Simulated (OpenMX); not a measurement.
## Sc2C under changes of volume

One of the cells (18.479 Å³/atom); the others are scaled copies at fixed shape and fractional positions:

```
Sc C
1.0
     3.35491    0.00000    0.00000
    -1.67745    2.90544    0.00000
     0.00000    0.00000    5.68729
Sc C
2 1
Direct
  0.33333 0.66667 0.28244
  0.66667 0.33333 0.71756
  0.00000 0.00000 0.50000
```

The cell comes from a database or a generator and needn't be the stable form of this composition.

- Program: OpenMX 3.8.5
- Functional: PBE
- Potentials or basis: OpenMX 2013 PBE set, Sc7.0-s3p2d2, C6.0-s2p2d1, fixed grid of 35 × 35 × 70 points
- k mesh: 9 × 9 × 5
- Occupations: fermi-dirac, width 0.05 eV
- Spin: no spin polarisation

```tsv
volume (Å³/atom)	energy over the lowest point (meV/atom)	largest force (eV/Å)
17.030	18.59	0.776
17.392	?	?
17.754	0.00	0.330
18.479	2.19	0.043
18.841	9.87	0.211
19.204	21.43	0.353
```

What does the run at 17.392 Å³/atom give?

Energy over the lowest point 6.43 meV/atom; largest force 0.545 eV/Å.

Worked out: A Birch-Murnaghan fit of order 3 (a polynomial in V^(-2/3)) to the other rows has its minimum at 18.03 Å³/atom with B0 = V·E''(V) = 106 GPa and B' = 4.0 at fixed shape and positions, which overstates the stiffness. It gives 6.43 meV/atom at 17.392 Å³/atom, against the run's 6.43.

Energies are extrapolated to zero smearing.

Timing: 6 timed runs behind this (PBE single point; inputs of 3 atoms) needed 1.7 to 2 min of wall time each (median 1.9 min), on one thread of Intel Xeon 6975P-C (Granite Rapids). Launch command: `openmx Sc2C.dat -nt 1 > Sc2C.std`. The hosts were shared, so the times are rough.
